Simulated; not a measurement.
# Bi2Te2Se: response properties, part 3 of 3

The task, for Bi2Te2Se: relax to small forces and stress, get the zone-centre modes, read the electric field gradients at the nuclei and compute the elastic constants.

DFT LDA, scalar-relativistic, plane waves, PAW.

## (5) Elastic constants, atoms relaxed

Contents of input.yaml:

```yaml
crystal:
  lattice:
    - [2.1305544286, 1.2300761729, 9.7901631787]
    - [-2.1305544286, 1.2300761729, 9.7901631787]
    - [0.0, -2.4601523457, 9.7901631787]
  atoms:
    - { symbol: Bi, position: [0.6051923796, 0.6051923796, 0.6051923796] }
    - { symbol: Bi, position: [0.3948076204, 0.3948076204, 0.3948076204] }
    - { symbol: Te, position: [0.2119903876, 0.2119903876, 0.2119903876] }
    - { symbol: Te, position: [0.7880096124, 0.7880096124, 0.7880096124] }
    - { symbol: Se, position: [0.0, 0.0, 0.0] }
basis:
  ecutwfc: 420
kpoints:
  mp_grid: { grid: [12, 12, 12] }
hamiltonian:
  xc: lda
scf:
  occupations: { method: gaussian, width: 0.01 }
output:
  forces: true
  stress: true
  eigenvalues: true
elastic:
  mode: relaxed_ion
  stencil: two_point
```

Command:

```bash
dft run input.yaml --threads 2 --pin off --max-ram 6144MiB --backend cpu --events-out ev --progress --plain --runs-dir out
```

Log:

```text
Warning: RAYON_NUM_THREADS=2 ignored (pool sized by the plan → 2); use --threads N
Engine: dft, x86_64-unknown-linux-gnu
Pseudopotentials: kind: paw
Pseudopotential: Bi, paw, valence charge 15, recommended cutoff 420 eV (normal), Bi.paw
Pseudopotential: Te, paw, valence charge 16, recommended cutoff 420 eV (normal), Te.paw
Pseudopotential: Se, paw, valence charge 16, recommended cutoff 420 eV (normal), Se.paw
Functional definition: SPW92
  exchange = slater_x
  correlation = pw_c
Crystal: 5 atoms, lattice volume = 153.945 Å³
Basis set: ecut = 420 eV, 2985 PW (Γ)
Bands: 47, of which v1, the nominal top of the filled ones, is band 39 counted from 1 (38 counted from 0)
Symmetry: 12 space group operations
Space group: R-3m (ITA 166), of the structure as read, at distance tolerance 5.4e-5 Å
k-points: 189 of 1728
Non-local potential: Bi, projectors of the file, l = 0: 2, l = 1: 2, l = 2: 2, l = 3: 2
Non-local potential: Te, projectors of the file, l = 0: 2, l = 1: 2, l = 2: 2, l = 3: 2
Non-local potential: Se, projectors of the file, l = 0: 2, l = 1: 2, l = 2: 3, l = 3: 1
PAW form: soft (Blöchl's): semilocal exchange-correlation on the pseudo side does not see the compensation charge
PAW frozen core: Bi, regenerated for the run's functional, and the local potential with it (the file was generated under x = pbe(κ = 0.804, μ = 0.2195149727645171), c = pbe(β = 0.06672455060314922))
PAW frozen core: Te, regenerated for the run's functional, and the local potential with it (the file was generated under x = pbe(κ = 0.804, μ = 0.2195149727645171), c = pbe(β = 0.06672455060314922))
PAW frozen core: Se, regenerated for the run's functional, and the local potential with it (the file was generated under x = pbe(κ = 0.804, μ = 0.2195149727645171), c = pbe(β = 0.06672455060314922))
PAW one-centre angular grid: Bi, 590 points (default); XC on 64 Gauss nodes
PAW one-centre angular grid: Te, 590 points (default); XC on 64 Gauss nodes
PAW one-centre angular grid: Se, 590 points (default); XC on 64 Gauss nodes
Initial density: superposition of atomic densities (neutral atoms: chi_scale 0, normalization atom), corrected by the library's trained network
Initial wavefunctions: pseudopotential atomic-orbital guess
Functional: x = slater, c = lda
SCF iter   1: F=—  HF=-43210.797425 eV  |F-HF|=—  |Δ(HF+E_count)|=         —  Δρ=4.21e-3  dr2=3.47e-2  ethr=1.77e-3  ⟨swp⟩=8.3  Hψ=38555  notcnv=0
preconditioner: auto → Resta (q_TF=auto, 2.436 Å⁻¹)  ε∞=4.2  [insulator: Δε(μ)=0.098 eV  Ē_g=8.853 eV  σ=0.010 eV  W_gap=1.00  n_scr=42 (ndim 8)  ℏωp=15.8 eV  f_vac=0.013  D(μ)=0.00/eV (n_scr^D=0)  ε∞_Penn≈4.2]
SCF iter   2: F=—  HF=-43210.789605 eV  |F-HF|=—  |Δ(HF+E_count)|=   7.82e-3  Δρ=2.23e-3  dr2=6.81e-3  ethr=4.45e-5  ⟨swp⟩=3.2  Hψ=13781  notcnv=0  defer=332
SCF iter   3: F=—  HF=-43210.788605 eV  |F-HF|=—  |Δ(HF+E_count)|=   1.00e-3  Δρ=1.12e-3  dr2=2.03e-3  ethr=8.73e-6  ⟨swp⟩=3.1  Hψ=13403  notcnv=0  defer=332
SCF iter   4: F=—  HF=-43210.788272 eV  |F-HF|=—  |Δ(HF+E_count)|=   3.33e-4  Δρ=1.97e-4  dr2=7.73e-5  ethr=2.61e-6  ⟨swp⟩=2.4  Hψ=12973  notcnv=0  defer=332
SCF iter   5: F=—  HF=-43210.788257 eV  |F-HF|=—  |Δ(HF+E_count)|=   1.54e-5  Δρ=5.47e-5  dr2=5.88e-6  ethr=9.91e-8  ⟨swp⟩=2.0  Hψ=15927  notcnv=0  defer=332
SCF iter   6: F=—  HF=-43210.788133 eV  |F-HF|=—  |Δ(HF+E_count)|=   1.23e-4  Δρ=1.59e-5  dr2=2.70e-7  ethr=7.53e-9  ⟨swp⟩=2.0  Hψ=15922  notcnv=0  defer=332
SCF iter   7: F=—  HF=-43210.788134 eV  |F-HF|=—  |Δ(HF+E_count)|=   2.63e-8  Δρ=4.33e-6  dr2=3.38e-8  ethr=3.46e-10  ⟨swp⟩=2.0  Hψ=15910  notcnv=0  defer=332
SCF iter   8: F=—  HF=-43210.788134 eV  |F-HF|=—  |Δ(HF+E_count)|=   1.96e-9  Δρ=1.10e-6  dr2=3.10e-9  ethr=4.33e-11  ⟨swp⟩=2.0  Hψ=15922  notcnv=0  defer=332
SCF iter   9: F=—  HF=-43210.788134 eV  |F-HF|=—  |Δ(HF+E_count)|=  4.58e-10  Δρ=2.68e-7  dr2=1.23e-10  ethr=3.98e-12  ⟨swp⟩=2.2  Hψ=11087  notcnv=0  defer=332
SCF iter  10: F=—  HF=-43210.788134 eV  |F-HF|=—  |Δ(HF+E_count)|=  1.46e-11  Δρ=6.19e-8  dr2=8.02e-12  ethr=1.57e-13 (applied; sched 1.00e-12)  ⟨swp⟩=2.0  Hψ=15922  notcnv=0  defer=332
SCF iter  11: F=—  HF=-43210.788134 eV  |F-HF|=—  |Δ(HF+E_count)|=  2.18e-11  Δρ=2.36e-8  dr2=2.72e-12  ethr=1.03e-14 (applied; sched 1.00e-12)  ⟨swp⟩=2.0  Hψ=14977  notcnv=0  defer=332
SCF iter  12: F=—  HF=-43210.788134 eV  |F-HF|=—  |Δ(HF+E_count)|=  7.28e-12  Δρ=1.39e-8  dr2=2.40e-12  ethr=3.48e-15 (applied; sched 1.00e-12)  ⟨swp⟩=2.1  Hψ=14502  notcnv=0  defer=332
SCF iter  13: F=—  HF=-43210.788134 eV  |F-HF|=—  |Δ(HF+E_count)|=  7.28e-12  Δρ=4.35e-9  dr2=1.45e-13  ethr=3.07e-15 (applied; sched 1.00e-12)  ⟨swp⟩=1.6  Hψ=8702  notcnv=0  defer=332
SCF iter  14: F=-43210.788134 eV  HF=-43210.788134 eV  |F-HF|=1.46e-11  |Δ(HF+E_count)|=  7.28e-12  Δρ=1.01e-9  dr2=4.52e-15  ethr=1.00e-12  ⟨swp⟩=9.9  Hψ=36437  notcnv=0
SCF 1 converged in 14 iterations: F = -43210.788134 eV  dr2 = 4.52e-15
relax step   1: F+E_penalty+E_count = -43210.78813352 eV  Δ(F+E_penalty+E_count) = +0.000e0 eV  max|allowed force component| = 3.246e-4 eV/Å  Δτ_max = 0.0000 Å  (14 SCF iters, accepted)
Initial density: handed on by an earlier stage of this run
Initial wavefunctions: pseudopotential atomic-orbital guess (no wavefunctions were taken with the density)
iter 1 solved again at ethr=5.98e-7 eV; its pass at ethr=3.10e-3 eV (dr2=4.67e-4 eV) is discarded
SCF iter   1: F=—  HF=-43210.788335 eV  |F-HF|=—  |Δ(HF+E_count)|=         —  Δρ=2.64e-4  dr2=5.83e-4  ethr=5.98e-7  ⟨swp⟩=3.6  Hψ=62670  notcnv=0
preconditioner: auto → Resta (q_TF=auto, 2.436 Å⁻¹)  ε∞=4.2  [insulator: Δε(μ)=0.074 eV  Ē_g=8.856 eV  σ=0.010 eV  W_gap=1.00  n_scr=42 (ndim 8)  ℏωp=15.8 eV  f_vac=0.012  D(μ)=0.00/eV (n_scr^D=0)  ε∞_Penn≈4.2]
SCF iter   2: F=—  HF=-43210.788264 eV  |F-HF|=—  |Δ(HF+E_count)|=   7.19e-5  Δρ=1.02e-4  dr2=9.12e-5  ethr=5.98e-7  ⟨swp⟩=2.0  Hψ=14094  notcnv=0
SCF iter   3: F=—  HF=-43210.788252 eV  |F-HF|=—  |Δ(HF+E_count)|=   1.14e-5  Δρ=3.38e-5  dr2=3.88e-6  ethr=1.17e-7  ⟨swp⟩=1.2  Hψ=8925  notcnv=0
SCF iter   4: F=—  HF=-43210.788133 eV  |F-HF|=—  |Δ(HF+E_count)|=   1.19e-4  Δρ=6.88e-6  dr2=1.34e-7  ethr=4.98e-9  ⟨swp⟩=2.1  Hψ=13374  notcnv=0
SCF iter   5: F=—  HF=-43210.788134 eV  |F-HF|=—  |Δ(HF+E_count)|=   6.51e-8  Δρ=3.47e-6  dr2=2.59e-8  ethr=1.72e-10  ⟨swp⟩=2.0  Hψ=16254  notcnv=0
SCF iter   6: F=—  HF=-43210.788134 eV  |F-HF|=—  |Δ(HF+E_count)|=   7.93e-9  Δρ=9.43e-7  dr2=2.11e-9  ethr=3.32e-11  ⟨swp⟩=2.0  Hψ=16254  notcnv=0
SCF iter   7: F=—  HF=-43210.788134 eV  |F-HF|=—  |Δ(HF+E_count)|=  8.29e-10  Δρ=2.64e-7  dr2=2.28e-10  ethr=2.70e-12  ⟨swp⟩=2.0  Hψ=16254  notcnv=0
SCF iter   8: F=—  HF=-43210.788134 eV  |F-HF|=—  |Δ(HF+E_count)|=  4.37e-11  Δρ=1.09e-7  dr2=2.32e-11  ethr=2.92e-13 (applied; sched 1.00e-12)  ⟨swp⟩=2.3  Hψ=16300  notcnv=0
SCF iter   9: F=—  HF=-43210.788134 eV  |F-HF|=—  |Δ(HF+E_count)|=    0.00e0  Δρ=1.93e-8  dr2=8.95e-13  ethr=2.97e-14 (applied; sched 1.00e-12)  ⟨swp⟩=2.0  Hψ=16253  notcnv=0
SCF iter  10: F=-43210.788134 eV  HF=-43210.788134 eV  |F-HF|=1.46e-11  |Δ(HF+E_count)|=  1.46e-11  Δρ=6.08e-9  dr2=5.95e-14  ethr=1.00e-12  ⟨swp⟩=5.1  Hψ=34363  notcnv=0
SCF 2 converged in 10 iterations: F = -43210.788134 eV  dr2 = 5.95e-14
relax step   2: F+E_penalty+E_count = -43210.78813351 eV  Δ(F+E_penalty+E_count) = +1.155e-8 eV  max|allowed force component| = 4.646e-4 eV/Å  Δτ_max = 0.0001 Å  (10 SCF iters, rejected (line search))
Initial wavefunctions: those handed on with the density
iter 1 solved again at ethr=1.95e-11 eV; its pass at ethr=3.10e-3 eV (dr2=1.52e-8 eV) is discarded
SCF iter   1: F=—  HF=-43210.788134 eV  |F-HF|=—  |Δ(HF+E_count)|=         —  Δρ=1.33e-6  dr2=1.22e-8  ethr=1.95e-11  ⟨swp⟩=3.1  Hψ=34706  notcnv=0
preconditioner: auto → Resta (q_TF=auto, 2.436 Å⁻¹)  ε∞=4.2  [insulator: Δε(μ)=0.073 eV  Ē_g=8.856 eV  σ=0.010 eV  W_gap=1.00  n_scr=42 (ndim 8)  ℏωp=15.8 eV  f_vac=0.012  D(μ)=0.00/eV (n_scr^D=0)  ε∞_Penn≈4.2]
SCF iter   2: F=—  HF=-43210.788134 eV  |F-HF|=—  |Δ(HF+E_count)|=   1.78e-9  Δρ=9.56e-7  dr2=2.31e-9  ethr=1.56e-11  ⟨swp⟩=1.7  Hψ=9143  notcnv=0
SCF iter   3: F=—  HF=-43210.788134 eV  |F-HF|=—  |Δ(HF+E_count)|=  2.18e-10  Δρ=4.56e-7  dr2=8.52e-10  ethr=2.96e-12  ⟨swp⟩=2.0  Hψ=10143  notcnv=0
SCF iter   4: F=—  HF=-43210.788134 eV  |F-HF|=—  |Δ(HF+E_count)|=  1.89e-10  Δρ=1.01e-7  dr2=2.08e-11  ethr=1.09e-12  ⟨swp⟩=2.0  Hψ=10232  notcnv=0
SCF iter   5: F=—  HF=-43210.788134 eV  |F-HF|=—  |Δ(HF+E_count)|=  7.28e-12  Δρ=3.78e-8  dr2=2.15e-12  ethr=2.67e-14 (applied; sched 1.00e-12)  ⟨swp⟩=2.0  Hψ=15919  notcnv=0  defer=216
SCF iter   6: F=—  HF=-43210.788134 eV  |F-HF|=—  |Δ(HF+E_count)|=  2.18e-11  Δρ=1.66e-8  dr2=3.85e-13  ethr=2.76e-15 (applied; sched 1.00e-12)  ⟨swp⟩=2.0  Hψ=15926  notcnv=0  defer=328
SCF iter   7: F=-43210.788134 eV  HF=-43210.788134 eV  |F-HF|=1.46e-11  |Δ(HF+E_count)|=    0.00e0  Δρ=3.40e-9  dr2=1.80e-14  ethr=1.00e-12  ⟨swp⟩=4.3  Hψ=28865  notcnv=0
SCF 3 converged in 7 iterations: F = -43210.788134 eV  dr2 = 1.80e-14
relax step   3: F+E_penalty+E_count = -43210.78813353 eV  Δ(F+E_penalty+E_count) = -1.106e-8 eV  max|allowed force component| = 3.681e-7 eV/Å  Δτ_max = 0.0000 Å  (7 SCF iters, accepted)
[... from here on, the SCF cycles and remarks between the steps are left out ...]
relax step   1: F+E_penalty+E_count = -43210.78792859 eV  Δ(F+E_penalty+E_count) = +0.000e0 eV  max|allowed force component| = 1.112e-2 eV/Å  Δτ_max = 0.0000 Å  (12 SCF iters, accepted)
relax step   2: F+E_penalty+E_count = -43210.78796250 eV  Δ(F+E_penalty+E_count) = -3.391e-5 eV  max|allowed force component| = 1.953e-3 eV/Å  Δτ_max = 0.0024 Å  (9 SCF iters, accepted)
relax step   3: F+E_penalty+E_count = -43210.78796441 eV  Δ(F+E_penalty+E_count) = -1.906e-6 eV  max|allowed force component| = 2.805e-5 eV/Å  Δτ_max = 0.0008 Å  (8 SCF iters, accepted)
relax step   1: F+E_penalty+E_count = -43210.78794224 eV  Δ(F+E_penalty+E_count) = +0.000e0 eV  max|allowed force component| = 1.098e-2 eV/Å  Δτ_max = 0.0000 Å  (12 SCF iters, accepted)
relax step   2: F+E_penalty+E_count = -43210.78797783 eV  Δ(F+E_penalty+E_count) = -3.559e-5 eV  max|allowed force component| = 2.866e-4 eV/Å  Δτ_max = 0.0031 Å  (9 SCF iters, accepted)
relax step   3: F+E_penalty+E_count = -43210.78797785 eV  Δ(F+E_penalty+E_count) = -2.025e-8 eV  max|allowed force component| = 6.527e-6 eV/Å  Δτ_max = 0.0001 Å  (7 SCF iters, accepted)
relax step   1: F+E_penalty+E_count = -43210.78796300 eV  Δ(F+E_penalty+E_count) = +0.000e0 eV  max|allowed force component| = 1.990e-2 eV/Å  Δτ_max = 0.0000 Å  (12 SCF iters, accepted)
relax step   2: F+E_penalty+E_count = -43210.78803208 eV  Δ(F+E_penalty+E_count) = -6.908e-5 eV  max|allowed force component| = 3.575e-3 eV/Å  Δτ_max = 0.0033 Å  (9 SCF iters, accepted)
relax step   3: F+E_penalty+E_count = -43210.78803545 eV  Δ(F+E_penalty+E_count) = -3.368e-6 eV  max|allowed force component| = 1.759e-6 eV/Å  Δτ_max = 0.0010 Å  (9 SCF iters, accepted)
relax step   1: F+E_penalty+E_count = -43210.78796276 eV  Δ(F+E_penalty+E_count) = +0.000e0 eV  max|allowed force component| = 1.989e-2 eV/Å  Δτ_max = 0.0000 Å  (12 SCF iters, accepted)
relax step   2: F+E_penalty+E_count = -43210.78803667 eV  Δ(F+E_penalty+E_count) = -7.391e-5 eV  max|allowed force component| = 3.180e-4 eV/Å  Δτ_max = 0.0043 Å  (9 SCF iters, accepted)
relax step   3: F+E_penalty+E_count = -43210.78803670 eV  Δ(F+E_penalty+E_count) = -3.522e-8 eV  max|allowed force component| = 2.241e-6 eV/Å  Δτ_max = 0.0001 Å  (7 SCF iters, accepted)
relax step   1: F+E_penalty+E_count = -43210.78801414 eV  Δ(F+E_penalty+E_count) = +0.000e0 eV  max|allowed force component| = 1.540e-2 eV/Å  Δτ_max = 0.0000 Å  (11 SCF iters, accepted)
relax step   2: F+E_penalty+E_count = -43210.78806790 eV  Δ(F+E_penalty+E_count) = -5.375e-5 eV  max|allowed force component| = 3.864e-3 eV/Å  Δτ_max = 0.0033 Å  (9 SCF iters, accepted)
relax step   3: F+E_penalty+E_count = -43210.78807186 eV  Δ(F+E_penalty+E_count) = -3.959e-6 eV  max|allowed force component| = 3.269e-4 eV/Å  Δτ_max = 0.0012 Å  (8 SCF iters, accepted)
relax step   4: F+E_penalty+E_count = -43210.78807190 eV  Δ(F+E_penalty+E_count) = -3.929e-8 eV  max|allowed force component| = 2.545e-5 eV/Å  Δτ_max = 0.0001 Å  (7 SCF iters, accepted)
iter 1 solved again at ethr=1.00e-12 eV; its pass at ethr=3.10e-3 eV (dr2=2.54e-12 eV) is discarded
SCF iter   1: F=—  HF=-43210.788072 eV  |F-HF|=—  |Δ(HF+E_count)|=         —  Δρ=3.64e-9  dr2=2.11e-14  ethr=1.00e-12  ⟨swp⟩=3.0  Hψ=103957  notcnv=0
SCF iter   2: F=-43210.788072 eV  HF=-43210.788072 eV  |F-HF|=1.46e-11  |Δ(HF+E_count)|=  1.46e-10  Δρ=2.07e-9  dr2=5.78e-15  ethr=1.00e-12  ⟨swp⟩=6.0  Hψ=100673  notcnv=0
SCF 25 converged in 2 iterations: F = -43210.788072 eV  dr2 = 5.78e-15
iter 1 solved again at ethr=4.35e-6 eV; its pass at ethr=3.10e-3 eV (dr2=3.40e-3 eV) is discarded
SCF iter   1: F=—  HF=-43210.789783 eV  |F-HF|=—  |Δ(HF+E_count)|=         —  Δρ=1.85e-3  dr2=3.30e-3  ethr=4.35e-6  ⟨swp⟩=3.8  Hψ=148141  notcnv=0
SCF iter   2: F=—  HF=-43210.788602 eV  |F-HF|=—  |Δ(HF+E_count)|=   1.18e-3  Δρ=9.85e-4  dr2=1.04e-3  ethr=4.23e-6  ⟨swp⟩=2.0  Hψ=26776  notcnv=0
SCF iter   3: F=—  HF=-43210.788123 eV  |F-HF|=—  |Δ(HF+E_count)|=   4.80e-4  Δρ=7.84e-5  dr2=5.69e-6  ethr=1.34e-6  ⟨swp⟩=2.1  Hψ=36035  notcnv=0
SCF iter   4: F=—  HF=-43210.788014 eV  |F-HF|=—  |Δ(HF+E_count)|=   1.08e-4  Δρ=1.60e-5  dr2=9.75e-7  ethr=7.30e-9  ⟨swp⟩=2.1  Hψ=40487  notcnv=0
SCF iter   5: F=—  HF=-43210.788014 eV  |F-HF|=—  |Δ(HF+E_count)|=   1.58e-7  Δρ=8.83e-6  dr2=6.11e-7  ethr=1.25e-9  ⟨swp⟩=2.0  Hψ=40934  notcnv=0
SCF iter   6: F=—  HF=-43210.788014 eV  |F-HF|=—  |Δ(HF+E_count)|=   8.35e-8  Δρ=3.16e-6  dr2=3.23e-8  ethr=7.83e-10  ⟨swp⟩=1.3  Hψ=22834  notcnv=0
SCF iter   7: F=—  HF=-43210.788014 eV  |F-HF|=—  |Δ(HF+E_count)|=   2.39e-9  Δρ=8.39e-7  dr2=1.45e-9  ethr=4.14e-11  ⟨swp⟩=2.1  Hψ=33471  notcnv=0
SCF iter   8: F=—  HF=-43210.788014 eV  |F-HF|=—  |Δ(HF+E_count)|=   1.11e-9  Δρ=2.49e-7  dr2=1.05e-10  ethr=1.85e-12  ⟨swp⟩=2.0  Hψ=40936  notcnv=0
SCF iter   9: F=—  HF=-43210.788014 eV  |F-HF|=—  |Δ(HF+E_count)|=  2.91e-11  Δρ=8.84e-8  dr2=1.22e-11  ethr=1.34e-13 (applied; sched 1.00e-12)  ⟨swp⟩=2.0  Hψ=40936  notcnv=0
SCF iter  10: F=—  HF=-43210.788014 eV  |F-HF|=—  |Δ(HF+E_count)|=  1.46e-11  Δρ=1.75e-8  dr2=4.41e-13  ethr=1.57e-14 (applied; sched 1.00e-12)  ⟨swp⟩=2.0  Hψ=40909  notcnv=0
SCF iter  11: F=-43210.788014 eV  HF=-43210.788014 eV  |F-HF|=1.46e-11  |Δ(HF+E_count)|=  7.28e-12  Δρ=4.62e-9  dr2=3.24e-14  ethr=1.00e-12  ⟨swp⟩=5.0  Hψ=84392  notcnv=0
SCF 26 converged in 11 iterations: F = -43210.788014 eV  dr2 = 3.24e-14
relax step   1: F+E_penalty+E_count = -43210.78801422 eV  Δ(F+E_penalty+E_count) = +0.000e0 eV  max|allowed force component| = 1.533e-2 eV/Å  Δτ_max = 0.0000 Å  (11 SCF iters, accepted)
iter 1 solved again at ethr=1.27e-8 eV; its pass at ethr=3.10e-3 eV (dr2=9.91e-6 eV) is discarded
SCF iter   1: F=—  HF=-43210.788198 eV  |F-HF|=—  |Δ(HF+E_count)|=         —  Δρ=9.55e-5  dr2=1.07e-5  ethr=1.27e-8  ⟨swp⟩=3.0  Hψ=82160  notcnv=0  defer=817
SCF iter   2: F=—  HF=-43210.788192 eV  |F-HF|=—  |Δ(HF+E_count)|=   6.49e-6  Δρ=5.40e-5  dr2=3.58e-6  ethr=1.27e-8  ⟨swp⟩=1.0  Hψ=21553  notcnv=0  defer=817
SCF iter   3: F=—  HF=-43210.788072 eV  |F-HF|=—  |Δ(HF+E_count)|=   1.19e-4  Δρ=4.05e-6  dr2=1.65e-8  ethr=4.59e-9  ⟨swp⟩=2.0  Hψ=27533  notcnv=0  defer=817
SCF iter   4: F=—  HF=-43210.788072 eV  |F-HF|=—  |Δ(HF+E_count)|=   5.86e-9  Δρ=1.12e-6  dr2=2.37e-9  ethr=2.11e-11  ⟨swp⟩=2.0  Hψ=32977  notcnv=0  defer=817
SCF iter   5: F=—  HF=-43210.788072 eV  |F-HF|=—  |Δ(HF+E_count)|=  2.33e-10  Δρ=5.17e-7  dr2=3.02e-9  ethr=3.04e-12  ⟨swp⟩=2.0  Hψ=40117  notcnv=0  defer=817
SCF iter   6: F=—  HF=-43210.788072 eV  |F-HF|=—  |Δ(HF+E_count)|=  3.35e-10  Δρ=1.34e-7  dr2=5.04e-11  ethr=3.04e-12  ⟨swp⟩=1.8  Hψ=23180  notcnv=0  defer=817
SCF iter   7: F=—  HF=-43210.788072 eV  |F-HF|=—  |Δ(HF+E_count)|=  1.46e-10  Δρ=4.51e-8  dr2=3.30e-12  ethr=6.46e-14 (applied; sched 1.00e-12)  ⟨swp⟩=2.1  Hψ=26043  notcnv=0  defer=819
Step cancelled. What follows is not a result of the run: it is the report of the last solve that finished, which converged after 11 SCF iterations.
Free energy (F): -43210.788014 eV
Harris-Foulkes:  -43210.788014 eV  (|F-HF|=1.46e-11)
Internal energy: -43210.788014 eV  (E = F + TS)
E sigma→0 (E₀):  -43210.788014 eV
Fermi energy:    9.584203 eV
--- Per-component energies (eV) ---
  E_band       = -1087.031354
  E_kinetic    = 1089.229987
  E_local      = -8060.296258  (includes V_loc(G=0)·N_el)
  E_nonlocal   = -68.493834
  E_hartree    = 3840.932653
  E_xc         = -654.860414
  E_vxc        = -600.526479  (∫ρ·V_xc dr)
  E_paw        = -31551.613069  (= ΣΔE_a)
  E_vpaw       = -1128.808000  (= ΣTr[D̂ρ^β])
  E_aug_tail   = -0.002078  (compensation charges beyond the density's cutoff)
  E_ewald      = -7809.249915
  E_core_change = 3.564915  (= ΣΔE_core)
  E_smearing   = -0.000000  (= −TS)
  E_closure    = 0.000000  (closes the sum)
  Σ components = -43210.788014   (vs F -43210.788014, Δ=0.00e0)
--- Forces (eV/Å), atoms counted from 1 ---
  atom   1  Bi     0.00000000    -0.00680120     0.00001593
  atom   2  Bi     0.00000000     0.00680120    -0.00001593
  atom   3  Te     0.00000000     0.01532632    -0.00004346
  atom   4  Te     0.00000000    -0.01532632     0.00004346
  atom   5  Se     0.00000000     0.00000000     0.00000000
  max |Σ_I F_I| component: 6.78e-21 eV/Å
End of that report.
Error: SIGTERM received: cancelled by the caller after 7 completed SCF iterations
```

Wall time 24 min (2 threads of AMD EPYC 7R32 (Zen 2), shared host).

The run hit its time limit, so its numbers aren't used.

## (6) What came out

The summary covers parts 1 to 3.

| quantity | value |
| --- | --- |
| largest V_zz, in size | 2.35 ×10²¹ V/m² at Se |

What this shows: 2 runs did not end normally (timeout), so the aim is met only in part. Se5 feels the strongest gradient, 2.35 ×10²¹ V/m². η is zero at all sites: each lies on an axis of threefold or higher symmetry, or has no gradient. Spin-orbit coupling is left out, which matters for gradients at heavy nuclei. These runs have no spin-orbit coupling; with Bi, Te it would split and shift bands. Measured lattice constant a of Bi2Te2Se: 4.3067 Å (300 K; powder; “Low carrier concentration crystals of the topological insulator Bi2Te2Se”, 2011, arxiv:1112.1648). This calculation gives 4.261 Å (-1.1 %). That is the cell relaxed with LDA. A measured lattice constant c of Bi2Te2Se is 30.0509 Å (300 K; powder; “Low carrier concentration crystals of the topological insulator Bi2Te2Se”, 2011, arxiv:1112.1648); the calculated 29.370 Å misses it by -2.3 %. 2 values of this kind are on record (29.94 to 30.0509 Å); this one was drawn at random, those with a stated uncertainty first. The calculation is for a static lattice.
